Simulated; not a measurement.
# CrAu6: a trial structure relaxed

Where does this trial cell of CrAu6 go when cell and atoms are let free?

Method: DFT PBE, scalar-relativistic, plane waves, PAW.

## (1) Starting point

Symmetry: Pm-3m, No. 221, cubic system. The conventional cell has a = 5.003 Å, b = 5.003 Å, c = 5.003 Å, α = 90.00°, β = 90.00°, γ = 90.00°. Around Cr (site symmetry m-3m) lie 24 Au at 3.67 Å. Au (site symmetry 4mm) is surrounded by 5 Au at 1.99 to 2.13 Å.

As a file:

```xyz
7
Lattice="5.0027 0.0000 0.0000 0.0000 5.0027 0.0000 0.0000 0.0000 5.0027" Properties=species:S:1:pos:R:3 pbc="T T T"
Cr    0.0000    0.0000    0.0000
Au    0.9942    2.5014    2.5014
Au    2.5014    4.0085    2.5014
Au    2.5014    0.9942    2.5014
Au    4.0085    2.5014    2.5014
Au    2.5014    2.5014    0.9942
Au    2.5014    2.5014    4.0085
```

A structure generator made this guess: species swapped into a database cell of DyB6 (Pm-3m, No. 221), with Cr on the Dy sites and Au on the B sites. Lengths come from tabulated atomic sizes and are only a guess.

## (2) A first look at the guess

Contents of input.yaml:

```yaml
crystal:
  lattice:
    - [5.00271452, 0.0, 0.0]
    - [0.0, 5.00271452, 0.0]
    - [0.0, 0.0, 5.00271452]
  atoms:
    - { symbol: Cr, position: [0.0, 0.0, 0.0], spin: 3.0 }
    - { symbol: Au, position: [0.19872934, 0.5, 0.5] }
    - { symbol: Au, position: [0.5, 0.80127066, 0.5] }
    - { symbol: Au, position: [0.5, 0.19872934, 0.5] }
    - { symbol: Au, position: [0.80127066, 0.5, 0.5] }
    - { symbol: Au, position: [0.5, 0.5, 0.19872934] }
    - { symbol: Au, position: [0.5, 0.5, 0.80127066] }
basis:
  ecutwfc: 420
kpoints:
  mp_grid: { grid: [4, 4, 4] }
hamiltonian:
  xc: pbe
scf:
  occupations: { method: gaussian, width: 0.1 }
  lower_state_search: "off"
output:
  forces: true
  stress: true
  eigenvalues: true
  populations: true
magnetization:
  spin_polarized: true
```

On the command line:

```bash
$ dft run input.yaml --threads 1 --pin off --max-ram 2560MiB --backend cpu --events-out ev --progress --plain --runs-dir out
```

What it wrote, cut to the lines that bear on the results:

```text
[...]
SCF converged after 17 iterations
Magnetization: 5.2845 μB (66.6423 up, 61.3577 down)
Absolute magnetization: 5.3241 μB (∫|ρ↑−ρ↓|, with the PAW one-centre terms)
Spin contamination: 0.1701 ħ² per cell (⟨S²⟩ above its minimum at these occupations)
[...]
Free energy (F): -82216.008635 eV
[...]
E sigma→0 (E₀):  -82215.999960 eV
Entropy (-TS):   -0.017350 eV (-2.479 meV/atom)
Fermi energy:    19.541691 eV
[...]
--- Forces (eV/Å), atoms counted from 1 ---
  atom   1  Cr    -0.00000000    -0.00000000     0.00000000
  atom   2  Au   -17.07860113     0.00000000    -0.00000000
  atom   3  Au     0.00000000    17.07860113    -0.00000000
  atom   4  Au    -0.00000000   -17.07860113     0.00000000
  atom   5  Au    17.07860113    -0.00000000     0.00000000
  atom   6  Au    -0.00000000     0.00000000   -17.07860113
  atom   7  Au    -0.00000000     0.00000000    17.07860113
[...]
--- Stress (GPa, compression-positive) ---
      235.223742       0.000000       0.000000
        0.000000     235.223742       0.000000
        0.000000       0.000000     235.223742
  P = ⅓ Tr σ = 235.2237 GPa (2352.237 kbar)
--- Band table (eV; the first three rows and the last of 20) ---
[...]
--- Löwdin populations: 7 sites ---
  site symbol       q [e]    m [muB]
     0     Cr     13.9236     5.1385
     1     Au     18.8082     0.0100
     2     Au     18.8082     0.0100
     3     Au     18.8082     0.0100
     4     Au     18.8082     0.0100
     5     Au     18.8082     0.0100
     6     Au     18.8082     0.0100
  spilling = 0.009587 (of n_electrons = 128.000000)
```

Run time: 14 s. Hardware: 1 thread of Intel Xeon Platinum 8488C (Sapphire Rapids), shared host; peak memory 0.52 GiB.

By site:

| atom | moment in the atom's sphere (μB) | Löwdin electrons |
| --- | --- | --- |
| Cr1 | 4.75 | 13.92 |
| Au2 | 0.02 | 18.81 |
| Au3 | 0.02 | 18.81 |
| Au4 | 0.02 | 18.81 |
| Au5 | 0.02 | 18.81 |
| Au6 | 0.02 | 18.81 |
| Au7 | 0.02 | 18.81 |

The Löwdin counts miss 1.23 of the 128 electrons, which the atomic orbitals do not span, so they are no charges.

From the probe: pressure 235.2 GPa, largest force 17.08 eV/Å, gap on this mesh none (metal). A guess like this is first relaxed loosely on the coarse mesh.

## (3) Coarse relaxation

Edit input.yaml of step 2 so:

```diff
@@ -29 +29,6 @@
   spin_polarized: true
+relax:
+  adjacent_minimum: "off"
+  f_tol: 0.04
+  max_steps: 70
+  cell: { stress_tol: 0.4 }
```

On the command line:

```bash
$ dft run input.yaml --threads 1 --pin off --max-ram 2560MiB --backend cpu --events-out ev --progress --plain --runs-dir out
```

What it wrote:

```text
Warning: RAYON_NUM_THREADS=1 ignored (pool sized by the plan → 1); use --threads N
Engine: dft, x86_64-unknown-linux-gnu
Pseudopotentials: kind: paw
Pseudopotential: Cr, paw, valence charge 14, recommended cutoff 420 eV (normal), Cr.paw
Pseudopotential: Au, paw, valence charge 19, recommended cutoff 420 eV (normal), Au.paw
Functional definition: PBE
  parameter kappa = 0.804
  parameter beta = 0.06672455060314922
  exchange = pbe_x(kappa = kappa, mu = beta*pi^2/3)
  correlation = pbe_c(beta = beta)
Crystal: 7 atoms, lattice volume = 125.204 Å³
Basis set: ecut = 420 eV, 2469 PW (Γ), exchange–correlation on 72×72×72 points (8 copies of the dense FFT grid, shifted against one another)
Bands: 79, of which v1, the nominal top of the filled ones, is band 64 counted from 1 (63 counted from 0)
Symmetry: 48 space group operations
Space group: Pm-3m (ITA 221), of the structure as read, at distance tolerance 5.0e-5 Å
Magnetic group: BNS 221.92 (UNI 1594), of the structure as read, at distance tolerance 5.0e-5 Å
k-points: 10 of 64
Non-local potential: Cr, projectors of the file, l = 0: 3, l = 1: 2, l = 2: 3, l = 3: 1
Non-local potential: Au, projectors of the file, l = 0: 3, l = 1: 2, l = 2: 2, l = 3: 1
PAW form: soft (Blöchl's): semilocal exchange-correlation on the pseudo side does not see the compensation charge
PAW one-centre angular grid: Cr, 590 points (default); XC on 64 Gauss nodes
PAW one-centre angular grid: Au, 590 points (default); XC on 64 Gauss nodes
Initial density: superposition of atomic densities (chi_scale 0.1, normalization cell, long waves kept (reshape's long-wave potential 0.02 eV rms))
Starting moments: Σ|m| = 3 μB on 1 of 7 sites
Initial wavefunctions: pseudopotential atomic-orbital guess
Functional: x = pbe(κ = 0.804, μ = 0.2195149727645171), c = pbe(β = 0.06672455060314922)
SCF iter   1: F=—  HF=-82237.404585 eV  |F-HF|=—  |Δ(HF+E_count)|=         —  Δρ=2.43e-1 (↑1.27e-1 ↓2.43e-1)  dr2=3.36e2  dr2_m=4.97e0  M=0.222 μB ∫|m|=0.365 μB  β_m=0.30  ethr=3.10e-3  ⟨swp⟩=6.2  Hψ=6087  notcnv=0  defer=5
preconditioner: auto → Kerker (q_TF=auto, 2.738 Å⁻¹)  [metal: Δε(μ)=0.029 eV  Ē_g=10.270 eV  σ=0.100 eV  W_gap=0.16  n_scr=32 (ndim 8)  ℏωp=28.2 eV  f_vac=0.091  D(μ)=6.26/eV (n_scr^D=56)]
spin=Collinear: Kerker preconditioning applied to the charge; magnetization (m = ρ↑ − ρ↓) channel mixes plain (no charge-response kernel on spin).
SCF iter   2: F=—  HF=-82225.145830 eV  |F-HF|=—  |Δ(HF+E_count)|=    1.23e1  Δρ=1.92e-1 (↑1.92e-1 ↓8.15e-2)  dr2=1.17e2  dr2_m=3.63e0  M=1.115 μB ∫|m|=1.144 μB  β_m=0.30  ethr=3.10e-3  ⟨swp⟩=4.0  Hψ=3776  notcnv=0  defer=147
SCF iter   3: F=—  HF=-82216.424714 eV  |F-HF|=—  |Δ(HF+E_count)|=    8.72e0  Δρ=5.82e-2 (↑4.30e-2 ↓5.82e-2)  dr2=6.36e0  dr2_m=2.25e0  M=4.569 μB ∫|m|=4.696 μB  β_m=0.30  ethr=3.10e-3  ⟨swp⟩=3.0  Hψ=3194  notcnv=0  defer=159
SCF iter   4: F=—  HF=-82215.963853 eV  |F-HF|=—  |Δ(HF+E_count)|=   4.61e-1  Δρ=6.89e-2 (↑6.89e-2 ↓2.97e-2)  dr2=3.11e0  dr2_m=2.67e0  M=4.862 μB ∫|m|=4.947 μB  β_m=0.30  ethr=3.10e-3  ⟨swp⟩=3.0  Hψ=3263  notcnv=0  defer=147
SCF iter   5: F=—  HF=-82215.775503 eV  |F-HF|=—  |Δ(HF+E_count)|=   1.88e-1  Δρ=3.54e-2 (↑3.54e-2 ↓2.67e-2)  dr2=6.53e-1  dr2_m=1.07e0  M=4.942 μB ∫|m|=5.036 μB  β_m=0.30  ethr=2.43e-3  ⟨swp⟩=2.2  Hψ=2541  notcnv=0  defer=144
SCF iter   6: F=—  HF=-82216.012588 eV  |F-HF|=—  |Δ(HF+E_count)|=   2.37e-1  Δρ=2.28e-2 (↑1.70e-2 ↓2.28e-2)  dr2=2.39e0  dr2_m=2.85e-2  M=4.472 μB ∫|m|=4.609 μB  β_m=0.30  ethr=5.10e-4  ⟨swp⟩=2.7  Hψ=2949  notcnv=0  defer=146
SCF iter   7: F=—  HF=-82215.873791 eV  |F-HF|=—  |Δ(HF+E_count)|=   1.39e-1  Δρ=2.51e-2 (↑2.51e-2 ↓1.71e-2)  dr2=1.10e-1  dr2_m=5.03e-1  M=5.173 μB ∫|m|=5.215 μB  β_m=0.30  ethr=5.10e-4  ⟨swp⟩=2.3  Hψ=3143  notcnv=0  defer=138
SCF iter   8: F=—  HF=-82215.941483 eV  |F-HF|=—  |Δ(HF+E_count)|=   6.77e-2  Δρ=1.72e-2 (↑1.72e-2 ↓1.21e-2)  dr2=9.28e-2  dr2_m=2.44e-1  M=5.202 μB ∫|m|=5.246 μB  β_m=0.30  ethr=8.60e-5  ⟨swp⟩=2.0  Hψ=2404  notcnv=0  defer=138
Mixer restart at iter 8: flushing history
spin-set hold released at iteration 8 (the charge has settled, or the pull on large starting moments outlasts its swing): the magnetisation degrees of freedom join the quasi-Newton model from the next iteration; the mixer history was flushed
SCF iter   9: F=—  HF=-82215.972529 eV  |F-HF|=—  |Δ(HF+E_count)|=   3.10e-2  Δρ=1.06e-2 (↑1.06e-2 ↓8.56e-3)  dr2=2.71e-2  dr2_m=1.04e-1  M=5.234 μB ∫|m|=5.273 μB  β_m=0.56  ethr=7.25e-5  ⟨swp⟩=2.1  Hψ=1597  notcnv=0  defer=138
SCF iter  10: F=—  HF=-82216.009772 eV  |F-HF|=—  |Δ(HF+E_count)|=   3.72e-2  Δρ=3.66e-3 (↑3.66e-3 ↓1.18e-3)  dr2=1.92e-2  dr2_m=6.42e-3  M=5.298 μB ∫|m|=5.334 μB  β_m=0.53  ethr=2.12e-5  ⟨swp⟩=2.3  Hψ=1987  notcnv=0  defer=138
SCF iter  11: F=—  HF=-82216.008719 eV  |F-HF|=—  |Δ(HF+E_count)|=   1.05e-3  Δρ=7.05e-4 (↑7.05e-4 ↓4.01e-4)  dr2=1.70e-3  dr2_m=1.81e-4  M=5.289 μB ∫|m|=5.326 μB  β_m=0.76  ethr=1.50e-5  ⟨swp⟩=2.0  Hψ=1885  notcnv=0  defer=138
SCF iter  12: F=—  HF=-82216.008808 eV  |F-HF|=—  |Δ(HF+E_count)|=   8.92e-5  Δρ=3.24e-4 (↑3.24e-4 ↓2.28e-4)  dr2=5.06e-4  dr2_m=4.24e-5  M=5.287 μB ∫|m|=5.324 μB  β_m=0.83  ethr=1.33e-6  ⟨swp⟩=2.0  Hψ=2312  notcnv=0  defer=138
SCF iter  13: F=—  HF=-82216.008804 eV  |F-HF|=—  |Δ(HF+E_count)|=   4.05e-6  Δρ=8.39e-5 (↑6.12e-5 ↓8.39e-5)  dr2=2.98e-5  dr2_m=2.17e-6  M=5.285 μB ∫|m|=5.323 μB  β_m=0.91  ethr=3.95e-7  ⟨swp⟩=2.0  Hψ=1845  notcnv=0  defer=138
SCF iter  14: F=—  HF=-82216.008631 eV  |F-HF|=—  |Δ(HF+E_count)|=   1.73e-4  Δρ=6.48e-5 (↑6.48e-5 ↓3.51e-5)  dr2=1.67e-5  dr2_m=6.76e-7  M=5.285 μB ∫|m|=5.323 μB  β_m=0.95  ethr=2.33e-8  ⟨swp⟩=2.1  Hψ=2702  notcnv=0  defer=138
SCF iter  15: F=—  HF=-82216.008635 eV  |F-HF|=—  |Δ(HF+E_count)|=   4.19e-6  Δρ=9.36e-6 (↑9.36e-6 ↓7.19e-6)  dr2=5.00e-7  dr2_m=1.21e-8  M=5.284 μB ∫|m|=5.322 μB  β_m=0.98  ethr=1.30e-8  ⟨swp⟩=2.0  Hψ=1843  notcnv=0  defer=138
SCF iter  16: F=—  HF=-82216.008635 eV  |F-HF|=—  |Δ(HF+E_count)|=   2.24e-7  Δρ=1.10e-5 (↑1.10e-5 ↓3.37e-6)  dr2=3.17e-7  dr2_m=2.92e-8  M=5.284 μB ∫|m|=5.322 μB  β_m=0.99  ethr=3.90e-10  ⟨swp⟩=2.0  Hψ=2583  notcnv=0  defer=138
SCF iter  17: F=-82216.008635 eV  HF=-82216.008635 eV  |F-HF|=2.66e-9  |Δ(HF+E_count)|=   2.21e-8  Δρ=1.47e-6 (↑1.47e-6 ↓8.53e-7)  dr2=5.94e-9  dr2_m=5.93e-10  M=5.285 μB ∫|m|=5.322 μB  ethr=7.81e-11  ⟨swp⟩=11.1  Hψ=7011  notcnv=0
SCF 1 converged in 17 iterations: F = -82216.008635 eV  dr2 = 5.94e-9
relax step   1: F+E_penalty+E_count = -82216.00863544 eV  Δ(F+E_penalty+E_count) = +0.000e0 eV  max|allowed force component| = 1.708e1 eV/Å  Δτ_max = 0.0000 Å  P = +235.224 GPa  Ω = 125.204 Å³  (17 SCF iters, dr2 threshold 1.00e-7 eV, accepted)
[... from here on, the SCF cycles and remarks between the steps are left out ...]
relax step   2: F+E_penalty+E_count = -82238.11134309 eV  Δ(F+E_penalty+E_count) = -2.210e1 eV  max|allowed force component| = 7.754e0 eV/Å  Δτ_max = 0.0547 Å  P = +129.364 GPa  Ω = 144.418 Å³  energy of the carried Pulay correction = -1.933e-2 eV  (11 SCF iters, dr2 threshold 7.00e-7 eV, accepted)
relax step   3: F+E_penalty+E_count = -82251.45705740 eV  Δ(F+E_penalty+E_count) = -1.335e1 eV  max|allowed force component| = 1.838e0 eV/Å  Δτ_max = 0.0347 Å  P = +72.114 GPa  Ω = 165.508 Å³  energy of the carried Pulay correction = -3.763e-2 eV  (13 SCF iters, dr2 threshold 7.00e-7 eV, accepted)
relax step   4: F+E_penalty+E_count = -82258.95721865 eV  Δ(F+E_penalty+E_count) = -7.500e0 eV  max|allowed force component| = 1.083e0 eV/Å  Δτ_max = 0.0037 Å  P = +35.783 GPa  Ω = 188.541 Å³  energy of the carried Pulay correction = -5.487e-2 eV  (11 SCF iters, dr2 threshold 7.00e-7 eV, accepted)
relax step   5: F+E_penalty+E_count = -82262.35113860 eV  Δ(F+E_penalty+E_count) = -3.394e0 eV  max|allowed force component| = 1.308e0 eV/Å  Δτ_max = 0.0095 Å  P = +9.209 GPa  Ω = 214.306 Å³  energy of the carried Pulay correction = -7.147e-2 eV  (13 SCF iters, dr2 threshold 7.00e-7 eV, accepted)
relax step   6: F+E_penalty+E_count = -82262.65498955 eV  Δ(F+E_penalty+E_count) = -3.039e-1 eV  max|allowed force component| = 9.301e-1 eV/Å  Δτ_max = 0.0008 Å  P = +0.598 GPa  Ω = 224.327 Å³  energy of the carried Pulay correction = -7.729e-2 eV  (10 SCF iters, dr2 threshold 7.00e-7 eV, accepted)
relax step   7: F+E_penalty+E_count = -82262.67335760 eV  Δ(F+E_penalty+E_count) = -1.837e-2 eV  max|allowed force component| = 6.428e-1 eV/Å  Δτ_max = 0.0031 Å  P = -0.042 GPa  Ω = 225.009 Å³  energy of the carried Pulay correction = -7.768e-2 eV  (5 SCF iters, dr2 threshold 7.00e-7 eV, accepted)
relax step   8: F+E_penalty+E_count = -82262.69056473 eV  Δ(F+E_penalty+E_count) = -1.721e-2 eV  max|allowed force component| = 2.329e-3 eV/Å  Δτ_max = 0.0073 Å  P = +0.035 GPa  Ω = 224.756 Å³  energy of the carried Pulay correction = -7.754e-2 eV  (6 SCF iters, dr2 threshold 7.00e-7 eV, accepted)
relax step   9: F+E_penalty+E_count = -82264.69619196 eV  Δ(F+E_penalty+E_count) = -2.006e0 eV  max|allowed force component| = 1.747e-1 eV/Å  Δτ_max = 0.0000 Å  P = +12.756 GPa  Ω = 224.756 Å³  stress off target by 1.28e1 GPa  SCF on the basis re-selected at this cell (its energy is not comparable with the rows above)  (12 SCF iters)
relax step  10: F+E_penalty+E_count = -82265.98855422 eV  Δ(F+E_penalty+E_count) = -1.292e0 eV  max|allowed force component| = 5.720e-2 eV/Å  Δτ_max = 0.0081 Å  P = +4.461 GPa  Ω = 250.156 Å³  energy of the carried Pulay correction = -8.147e-3 eV  (13 SCF iters, dr2 threshold 7.00e-7 eV, accepted)
relax step  11: F+E_penalty+E_count = -82266.26485163 eV  Δ(F+E_penalty+E_count) = -2.763e-1 eV  max|allowed force component| = 1.079e-1 eV/Å  Δτ_max = 0.0092 Å  P = -0.701 GPa  Ω = 279.688 Å³  energy of the carried Pulay correction = -2.193e-2 eV  (13 SCF iters, dr2 threshold 7.00e-7 eV, accepted)
relax step  12: F+E_penalty+E_count = -82266.28164728 eV  Δ(F+E_penalty+E_count) = -1.680e-2 eV  max|allowed force component| = 2.680e-2 eV/Å  Δτ_max = 0.0039 Å  P = +0.096 GPa  Ω = 273.540 Å³  energy of the carried Pulay correction = -1.917e-2 eV  (11 SCF iters, dr2 threshold 7.00e-7 eV, accepted)
relax step  13: F+E_penalty+E_count = -82266.29598082 eV  Δ(F+E_penalty+E_count) = -1.433e-2 eV  max|allowed force component| = 2.653e-2 eV/Å  Δτ_max = 0.0000 Å  P = +0.138 GPa  Ω = 273.540 Å³  stress off target by 1.38e-1 GPa  SCF on the basis re-selected at this cell (its energy is not comparable with the rows above)  (14 SCF iters)
basis re-selected at this cell: Δ(F+E_penalty+E_count) = -1.433e-2 eV, ΔP = +0.042 GPa vs the last step (what re-selecting the basis moved, of the pressure what is left beyond the Pulay correction that the steps carried, after the strain that the cell walked since its last selection, with what the two solves' SCF thresholds leave and, on support functions, any second-order correction that the steps lacked; it is no measure of the basis error at this ecutwfc). This SCF's stress stands 1.38e-1 GPa from its target on what of the cell is left free (relax.cell.stress_tol is 4.00e-1 GPa) and its largest allowed force component is 2.65e-2 eV/Å (relax.f_tol is 4.00e-2 eV/Å): within both
SCF converged after 14 iterations
Magnetization: 5.2559 μB (66.6279 up, 61.3721 down)
Absolute magnetization: 5.3545 μB (∫|ρ↑−ρ↓|, with the PAW one-centre terms)
Spin contamination: 0.1027 ħ² per cell (⟨S²⟩ above its minimum at these occupations)
Per-site moments (μB) at R_I (Å): [(5.148525472153204, 1.9661453199019534), (-0.002188664935435665, 1.059529597212088), (-0.0021886649354350704, 1.059529597212088), (-0.0021886649354352587, 1.059529597212088), (-0.002188664935435694, 1.059529597212088), (-0.0021886649354354985, 1.059529597212088), (-0.002188664935435674, 1.059529597212088)]
Free energy (F): -82266.295981 eV
Harris-Foulkes:  -82266.295981 eV  (|F-HF|=1.99e-9)
Internal energy: -82266.270468 eV  (E = F + TS)
E sigma→0 (E₀):  -82266.283225 eV
Entropy (-TS):   -0.025513 eV (-3.645 meV/atom)
Fermi energy:    5.611512 eV
--- Per-component energies (eV) ---
  E_band       = -3127.013213
  E_kinetic    = 3974.610894
  E_local      = -26442.489116  (includes V_loc(G=0)·N_el)
  E_nonlocal   = 537.094085
  E_hartree    = 11524.872897
  E_xc         = -1497.085097
  E_vxc        = -1813.967481  (∫ρ·V_xc dr)
  E_paw        = -59448.889269  (= ΣΔE_a)
  E_vpaw       = -2432.012396  (= ΣTr[D̂ρ^β])
  E_aug_tail   = 0.008995  (compensation charges beyond the density's cutoff)
  E_ewald      = -10914.393857
  E_smearing   = -0.025513  (= −TS)
  E_closure    = 0.000000  (closes the sum)
  Σ components = -82266.295981   (vs F -82266.295981, Δ=0.00e0)
--- Forces (eV/Å), atoms counted from 1 ---
  atom   1  Cr    -0.00000000     0.00000000    -0.00000000
  atom   2  Au    -0.02653053    -0.00000000    -0.00000000
  atom   3  Au     0.00000000     0.02653053    -0.00000000
  atom   4  Au    -0.00000000    -0.02653053     0.00000000
  atom   5  Au     0.02653053     0.00000000     0.00000000
  atom   6  Au    -0.00000000     0.00000000    -0.02653053
  atom   7  Au     0.00000000    -0.00000000     0.02653053
  max |Σ_I F_I| component: 1.03e-17 eV/Å
--- Stress (GPa, compression-positive) ---
        0.138263      -0.000000      -0.000000
       -0.000000       0.138263       0.000000
       -0.000000       0.000000       0.138263
  P = ⅓ Tr σ = 0.1383 GPa (1.383 kbar)
--- Band table (eV; the first three rows and the last of 20) ---
  k-point 0 ↑: bands = ["-98.7466", "-98.7354", "-98.7354", "-98.7276", "-98.7276", "-98.7276", "-65.8248", "-50.5476", "-50.3972", "-50.3972", "-50.2632", "-50.2632", "-50.2632", "-50.1590", "-50.1590", "-50.1590", "-50.1209", "-50.1209", "-50.1209", "-50.1090", "-50.1090", "-50.1090", "-50.0593", "-50.0593", "-50.0593", "-37.2949", "-37.2949", "-37.2949", "-1.7085", "0.7683", "0.7683", "0.7683", "1.2457", "1.5944", "1.5944", "1.5944", "1.6575", "1.6575", "1.8515", "1.8515", "1.9813", "1.9859", "1.9859", "1.9859", "3.1176", "3.1176", "3.1176", "3.3333", "3.3333", "3.3333", "3.3645", "3.3645", "3.3645", "3.6981", "3.6981", "4.0827", "4.8550", "4.8550", "4.8550", "5.2605", "5.2605", "5.3757", "5.3757", "5.3757", "5.3860", "5.6805", "5.6805", "5.9506", "5.9506", "5.9506", "7.7797", "9.8920", "9.8920", "9.8920", "10.9425", "10.9425", "10.9425", "11.9485", "11.9485"]
[... 3 lines left out ...]
--- Relaxed structure (11 steps of the walk, 11 accepted, 2 SCFs on fresh bases) ---
  F+E_penalty+E_count = -82266.29598082 eV   max|allowed force component| = 2.653e-2 eV/Å   (the final SCF, on the basis selected at the relaxed cell)
  cell:  # Å, volume = 273.5400 Å³
    - [6.491428371503257, 7.944461020597346e-34, -9.067920154823238e-34]
    - [3.908032845485766e-33, 6.491428371503257, -3.851859888774472e-34]
    - [1.1475332585307285e-33, -2.5679065925163143e-34, 6.491428371503257]
  atoms:
    - { symbol: Cr, position: [4.953663424817134e-19, -2.167227748357563e-20, 3.684287172207779e-19] }
    - { symbol: Au, position: [0.19784217373311447, 0.5, 0.5] }
    - { symbol: Au, position: [0.5, 0.8021578262668856, 0.5] }
    - { symbol: Au, position: [0.5, 0.1978421737331145, 0.5] }
    - { symbol: Au, position: [0.8021578262668856, 0.5, 0.5] }
    - { symbol: Au, position: [0.5, 0.5, 0.1978421737331145] }
    - { symbol: Au, position: [0.5, 0.5, 0.8021578262668856] }
--- Löwdin populations: 7 sites ---
  site symbol       q [e]    m [muB]
     0     Cr     13.4871     5.3180
     1     Au     18.9982    -0.0141
     2     Au     18.9982    -0.0141
     3     Au     18.9982    -0.0141
     4     Au     18.9982    -0.0141
     5     Au     18.9982    -0.0141
     6     Au     18.9982    -0.0141
  spilling = 0.004089 (of n_electrons = 128.000000)
```

Run time: 3.6 min. Hardware: 1 thread of Intel Xeon Platinum 8488C (Sapphire Rapids), shared host; peak memory 0.8 GiB.

The steps of the relaxation:

```
step  E - E(step 1) (eV/cell)  largest force component (eV/Å)  pressure (GPa)  volume (Å³)
   1                   0.0000                         17.0786          235.22       125.20
   2                 -22.1027                          7.7539          129.36       144.42
   3                 -35.4484                          1.8383           72.11       165.51
   4                 -42.9486                          1.0830           35.78       188.54
   5                 -46.3425                          1.3080            9.21       214.31
   6                 -46.6464                          0.9301            0.60       224.33
   7                 -46.6647                          0.6428           -0.04       225.01
   8                 -46.6819                          0.0023            0.04       224.76
   9                 -48.6876                          0.1747           12.76       224.76
  10                 -49.9799                          0.0572            4.46       250.16
  11                 -50.2562                          0.1079           -0.70       279.69
  12                 -50.2730                          0.0268            0.10       273.54
  13                 -50.2873                          0.0265            0.14       273.54
```

Step 1 is the start. Steps 9, 13 each repeat the geometry before them on a plane-wave basis chosen anew, so the energy can jump there without any move.

|  | before | after | change |
| --- | --- | --- | --- |
| a (Å) | 5.003 | 6.491 | +29.8 % |
| b (Å) | 5.003 | 6.491 | +29.8 % |
| c (Å) | 5.003 | 6.491 | +29.8 % |
| volume (Å³/atom) | 17.89 | 39.08 | +118.5 % |
| shortest distance (Å) | 1.988 | 2.569 | +29.2 % |
| space group (0.01 Å) | Pm-3m | Pm-3m | same |

The run keeps the 48 symmetry operations of the start, so it could not have lowered the symmetry.

Site by site:

| atom | moment in the atom's sphere (μB) | Löwdin electrons |
| --- | --- | --- |
| Cr1 | 5.15 | 13.49 |
| Au2 | 0.00 | 19.00 |
| Au3 | 0.00 | 19.00 |
| Au4 | 0.00 | 19.00 |
| Au5 | 0.00 | 19.00 |
| Au6 | 0.00 | 19.00 |
| Au7 | 0.00 | 19.00 |

The Löwdin counts miss 0.52 of the 128 electrons, which the atomic orbitals do not span, so they are no charges.

[end of part 1 of 2]
